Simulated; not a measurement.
# Mg: energies, forces and stress near the listed structure, part 2 of 2

A set of self-consistent runs on Mg under further strains and shifts, distortions that keep the symmetry, to map its energy surface near the listed cell.

DFT PBEsol, scalar-relativistic, plane waves, PAW.

### 6 A change within the space group

Against the listed cell: strain xx, yy, zz, yz, xz, xy = +2.2, +2.2, +3.7, +0.0, +0.0, +0.0 %.

Input file input.yaml:

```yaml
crystal:
  lattice:
    - [3.1169793541, 0.0, 0.0]
    - [-1.5584896771, 2.6993833038, 0.0]
    - [0.0, 0.0, 3.1570702828]
  atoms:
    - { symbol: Mg, position: [0.0, 0.0, 0.0] }
basis:
  ecutwfc: 420
kpoints:
  mp_grid: { grid: [15, 15, 12] }
hamiltonian:
  xc: pbesol
scf:
  occupations: { method: gaussian, width: 0.1 }
output:
  forces: true
  stress: true
  eigenvalues: true
  populations: true
```

Launch:

```bash
> dft run input.yaml --threads 1 --pin off --max-ram 1331MiB --backend cpu --events-out ev --progress --plain --runs-dir out
```

Log (excerpt; [...] marks lines left out):

```text
Warning: RAYON_NUM_THREADS=1 ignored (pool sized by the plan → 1); use --threads N
[...]
Pseudopotentials: kind: paw
Pseudopotential: Mg, paw, valence charge 10, recommended cutoff 420 eV (normal), Mg.paw
Functional definition: PBEsol
[...]
Crystal: 1 atoms, lattice volume = 26.563 Å³
Basis set: ecut = 420 eV, 527 PW (Γ), exchange–correlation on 48×48×48 points (8 copies of the dense FFT grid, shifted against one another)
Bands: 9, of which v1, the nominal top of the filled ones, is band 5 counted from 1 (4 counted from 0)
Symmetry: 24 space group operations
Space group: P6/mmm (ITA 191), of the structure as read, at distance tolerance 3.0e-5 Å
k-points: 189 of 2700
[...]
SCF iter   1: F=—  HF=-1911.810638 eV  |F-HF|=—  |Δ(HF+E_count)|=         —  Δρ=1.82e-3  dr2=5.58e-4  ethr=1.77e-3  ⟨swp⟩=5.6  Hψ=12003  notcnv=0
[...]
SCF iter   6: F=-1911.810235 eV  HF=-1911.810235 eV  |F-HF|=2.35e-10  |Δ(HF+E_count)|=   1.16e-8  Δρ=1.06e-6  dr2=9.93e-11  ethr=7.90e-11  ⟨swp⟩=1.7  Hψ=5396  notcnv=0
[...]
SCF converged after 6 iterations
Free energy (F): -1911.810235 eV
[...]
E sigma→0 (E₀):  -1911.809035 eV
Entropy (-TS):   -0.002401 eV (-2.401 meV/atom)
Fermi energy:    4.420401 eV
[...]
--- Forces (eV/Å), atoms counted from 1 ---
  atom   1  Mg     0.00000000    -0.00000000     0.00000000
[...]
--- Stress (GPa, compression-positive) ---
       -1.127504      -0.000000       0.000000
       -0.000000      -1.127504       0.000000
        0.000000       0.000000      -1.874757
  P = ⅓ Tr σ = -1.3766 GPa (-13.766 kbar)
--- Band table (eV; the first three rows and the last of 189) ---
  k-point 0: bands = ["-71.3842", "-38.3326", "-38.3029", "-38.3029", "-1.8758", "12.0139", "12.3925", "16.6602", "16.6602"]
[...]
--- Löwdin populations: 1 site ---
  site symbol       q [e]
     0     Mg      9.5066
  spilling = 0.049342 (of n_electrons = 10.000000)
```

It took 5.1 s on 1 thread of an x86-64 CPU, shared host; peak memory 0.33 GiB.

By site:

| atom | Löwdin electrons |
| --- | --- |
| Mg1 | 9.51 |

The Löwdin counts miss 0.49 of the 10 electrons, which the atomic orbitals do not span, so they are no charges.

### 7 Variant: starting moments, preconditioner ldos, spin_polarized true

Input file input.yaml:

```yaml
crystal:
  lattice:
    - [3.1169793541, 0.0, 0.0]
    - [-1.5584896771, 2.6993833038, 0.0]
    - [0.0, 0.0, 3.1570702828]
  atoms:
    - { symbol: Mg, position: [0.0, 0.0, 0.0], spin: 2.0 }
basis:
  ecutwfc: 420
kpoints:
  mp_grid: { grid: [15, 15, 12] }
hamiltonian:
  xc: pbesol
scf:
  occupations: { method: gaussian, width: 0.1 }
  mixing: { preconditioner: ldos }
output:
  forces: true
  eigenvalues: true
  stress: true
magnetization:
  spin_polarized: true
```

Launch:

```bash
> dft run input.yaml --threads 1 --pin off --max-ram 1331MiB --backend cpu --events-out ev --progress --plain --runs-dir out
```

Log (excerpt; [...] marks lines left out):

```text
Warning: RAYON_NUM_THREADS=1 ignored (pool sized by the plan → 1); use --threads N
[...]
[... 3 set-up lines as earlier in the session ...]
[...]
Crystal: 1 atoms, lattice volume = 26.563 Å³
Basis set: ecut = 420 eV, 527 PW (Γ), exchange–correlation on 48×48×48 points (8 copies of the dense FFT grid, shifted against one another)
Bands: 10, of which v1, the nominal top of the filled ones, is band 5 counted from 1 (4 counted from 0)
[... 2 set-up lines as earlier in the session ...]
Magnetic group: BNS 191.233 (UNI 1463), of the structure as read, at distance tolerance 3.0e-5 Å
k-points: 189 of 2700
[...]
Starting moments: Σ|m| = 2 μB on 1 of 1 site
[...]
spin=Collinear: LDOS preconditioning applied to the charge; magnetization (m = ρ↑ − ρ↓) channel mixes plain (no charge-response kernel on spin).
[...]
WARN: the starting moments were not kept: the SCF closed with an absolute magnetisation of 4.3e-6 μB, where they sum to 2 μB in size (1 site). That is at most 0.1 of that sum. Measured as dr2_m measures the in/out step, that magnetisation stands 2.8e-12 eV from none, at or under the [...]
SCF converged after 13 iterations
Magnetization: -0.0000 μB (5.0000 up, 5.0000 down)
Absolute magnetization: 0.0000 μB (∫|ρ↑−ρ↓|, with the PAW one-centre terms)
Spin contamination: 0.0000 ħ² per cell (⟨S²⟩ above its minimum at these occupations)
Per-site moments (μB) at R_I (Å): [(-3.31022852831464e-7, 1.285753983584776)]
Free energy (F): -1911.810235 eV
[...]
E sigma→0 (E₀):  -1911.809035 eV
Entropy (-TS):   -0.002401 eV (-2.401 meV/atom)
Fermi energy:    4.420399 eV
[...]
--- Forces (eV/Å), atoms counted from 1 ---
  atom   1  Mg    -0.00000000    -0.00000000     0.00000000
[...]
--- Stress (GPa, compression-positive) ---
       -1.127517      -0.000000       0.000000
       -0.000000      -1.127517       0.000000
        0.000000       0.000000      -1.874763
  P = ⅓ Tr σ = -1.3766 GPa (-13.766 kbar)
--- Band table (eV; the first three rows and the last of 378) ---
  k-point 0 ↑: bands = ["-71.3842", "-38.3326", "-38.3029", "-38.3029", "-1.8758", "12.0139", "12.3925", "16.6602", "16.6602", "17.4586"]
[...]
```

Wall time 15 s (1 thread of an x86-64 CPU, shared host); peak memory 0.36 GiB.

| run | ending | energy change | pressure (GPa) | gap (eV) | force (eV/Å) | cycles | time |
| --- | --- | --- | --- | --- | --- | --- | --- |
| step 6 | converged | 0 | -1.4 | 0.00 | 0.00 | 6 | 5.1 s |
| variant | converged | 0.0 meV/atom | -1.4 | 0.00 | 0.00 | 13 | 15 s |

With the changed spin polarisation and mixing the energy stays within 0.5 meV/atom: no moment survives, so both runs end on the same non-magnetic state.

### 8 A change within the space group

What differs from the listed cell: strain xx, yy, zz, yz, xz, xy = +0.2, +0.2, +1.7, +0.0, +0.0, +0.0 %.

Input file input.yaml:

```yaml
crystal:
  lattice:
    - [3.0563088911, 0.0, 0.0]
    - [-1.5281544456, 2.6468411415, 0.0]
    - [0.0, 0.0, 3.0965084636]
  atoms:
    - { symbol: Mg, position: [0.0, 0.0, 0.0] }
basis:
  ecutwfc: 420
kpoints:
  mp_grid: { grid: [15, 15, 14] }
hamiltonian:
  xc: pbesol
scf:
  occupations: { method: gaussian, width: 0.1 }
output:
  forces: true
  stress: true
  eigenvalues: true
  populations: true
```

Launch:

```bash
> dft run input.yaml --threads 1 --pin off --max-ram 1331MiB --backend cpu --events-out ev --progress --plain --runs-dir out
```

Log (excerpt; [...] marks lines left out):

```text
Warning: RAYON_NUM_THREADS=1 ignored (pool sized by the plan → 1); use --threads N
[...]
[... 3 set-up lines as earlier in the session ...]
[...]
Crystal: 1 atoms, lattice volume = 25.049 Å³
Basis set: ecut = 420 eV, 479 PW (Γ), exchange–correlation on 48×48×48 points (8 copies of the dense FFT grid, shifted against one another)
Bands: 9, of which v1, the nominal top of the filled ones, is band 5 counted from 1 (4 counted from 0)
[... 1 set-up line as earlier in the session ...]
Space group: P6/mmm (ITA 191), of the structure as read, at distance tolerance 2.9e-5 Å
k-points: 216 of 3150
[...]
SCF iter   1: F=—  HF=-1911.815925 eV  |F-HF|=—  |Δ(HF+E_count)|=         —  Δρ=2.07e-3  dr2=7.38e-4  ethr=1.77e-3  ⟨swp⟩=5.6  Hψ=13753  notcnv=0
[...]
SCF iter   6: F=-1911.815470 eV  HF=-1911.815470 eV  |F-HF|=2.27e-12  |Δ(HF+E_count)|=  6.05e-10  Δρ=4.01e-7  dr2=4.05e-11  ethr=1.38e-11  ⟨swp⟩=2.2  Hψ=5226  notcnv=0
[...]
SCF converged after 6 iterations
Free energy (F): -1911.815470 eV
[...]
E sigma→0 (E₀):  -1911.814764 eV
Entropy (-TS):   -0.001412 eV (-1.412 meV/atom)
Fermi energy:    4.887417 eV
[...]
--- Forces (eV/Å), atoms counted from 1 ---
  atom   1  Mg     0.00000000     0.00000000     0.00000000
[...]
--- Stress (GPa, compression-positive) ---
        0.633884      -0.000000       0.000000
       -0.000000       0.633884      -0.000000
        0.000000      -0.000000      -0.818037
  P = ⅓ Tr σ = 0.1499 GPa (1.499 kbar)
--- Band table (eV; the first three rows and the last of 216) ---
  k-point 0: bands = ["-70.8778", "-37.8244", "-37.7924", "-37.7924", "-1.6756", "12.6396", "13.1676", "17.4642", "17.4642"]
[...]
--- Löwdin populations: 1 site ---
  site symbol       q [e]
     0     Mg      9.4982
  spilling = 0.050180 (of n_electrons = 10.000000)
```

Run time: 5.5 s. Hardware: 1 thread of an x86-64 CPU, shared host; peak memory 0.33 GiB.

Site by site:

| atom | Löwdin electrons |
| --- | --- |
| Mg1 | 9.50 |

The Löwdin counts miss 0.50 of the 10 electrons, which the atomic orbitals do not span, so they are no charges.

### 9 A change within the space group

What differs from the listed cell: strain xx, yy, zz, yz, xz, xy = +4.2, +4.2, -4.8, +0.0, +0.0, +0.0 %.

Input file input.yaml:

```yaml
crystal:
  lattice:
    - [3.1768872422, 0.0, 0.0]
    - [-1.5884436212, 2.7512650567, 0.0]
    - [0.0, 0.0, 2.8971629479]
  atoms:
    - { symbol: Mg, position: [0.0, 0.0, 0.0] }
basis:
  ecutwfc: 420
kpoints:
  mp_grid: { grid: [15, 15, 14] }
hamiltonian:
  xc: pbesol
scf:
  occupations: { method: gaussian, width: 0.1 }
output:
  forces: true
  stress: true
  eigenvalues: true
```

Launch:

```bash
> dft run input.yaml --threads 1 --pin off --max-ram 1331MiB --backend cpu --events-out ev --progress --plain --runs-dir out
```

Log (excerpt; [...] marks lines left out):

```text
Warning: RAYON_NUM_THREADS=1 ignored (pool sized by the plan → 1); use --threads N
[...]
[... 3 set-up lines as earlier in the session ...]
[...]
Crystal: 1 atoms, lattice volume = 25.323 Å³
Basis set: ecut = 420 eV, 501 PW (Γ), exchange–correlation on 48×48×40 points (8 copies of the dense FFT grid, shifted against one another)
Bands: 9, of which v1, the nominal top of the filled ones, is band 5 counted from 1 (4 counted from 0)
[... 2 set-up lines as earlier in the session ...]
k-points: 216 of 3150
[...]
SCF iter   1: F=—  HF=-1911.787460 eV  |F-HF|=—  |Δ(HF+E_count)|=         —  Δρ=1.89e-3  dr2=3.79e-4  ethr=1.77e-3  ⟨swp⟩=5.7  Hψ=13806  notcnv=0
[...]
SCF iter   6: F=-1911.787078 eV  HF=-1911.787078 eV  |F-HF|=1.71e-8  |Δ(HF+E_count)|=   4.00e-7  Δρ=9.14e-6  dr2=1.22e-8  ethr=1.00e-9  ⟨swp⟩=5.2  Hψ=9588  notcnv=0
[...]
SCF converged after 6 iterations
Free energy (F): -1911.787078 eV
[...]
E sigma→0 (E₀):  -1911.785899 eV
Entropy (-TS):   -0.002358 eV (-2.358 meV/atom)
Fermi energy:    4.824974 eV
[...]
--- Forces (eV/Å), atoms counted from 1 ---
  atom   1  Mg    -0.00000000     0.00000000     0.00000000
[...]
--- Stress (GPa, compression-positive) ---
       -2.561204       0.000000       0.000000
       -0.000000      -2.561204       0.000000
        0.000000       0.000000       3.899534
  P = ⅓ Tr σ = -0.4076 GPa (-4.076 kbar)
--- Band table (eV; the first three rows and the last of 216) ---
  k-point 0: bands = ["-71.0095", "-37.9425", "-37.9320", "-37.9320", "-1.7023", "13.6491", "15.3705", "16.3057", "16.3057"]
[...]
```

Run time: 4.6 s. Hardware: 1 thread of an x86-64 CPU, shared host; peak memory 0.33 GiB.

### 10 All points side by side

What follows sums up all 2 parts.

| step | case | energy (meV/atom) | pressure (GPa) | largest force (eV/Å) | gap on the mesh (eV) |
| --- | --- | --- | --- | --- | --- |
| 2 | a distortion that keeps the symmetry | +0.0 | -1.2 | 0.00 | 0.00 |
| 4 | a distortion of lower symmetry | +30.3* | 4.4 | 0.00 | 0.00 |
| 6 | a change within the space group | -0.8* | -1.4 | 0.00 | 0.00 |
| 8 | a change within the space group | -6.5 | 0.1 | 0.00 | 0.00 |
| 9 | a change within the space group | +22.3 | -0.4 | 0.00 | 0.00 |

Energies are counted from step 2, with the smearing taken to zero; a star marks another k mesh, which can shift energies by itself, so starred rows don't rank against the others. A gap of 0.00 means none on the mesh at this level.

In words: The distorted cells of the listed formula and level show no gap on the mesh.
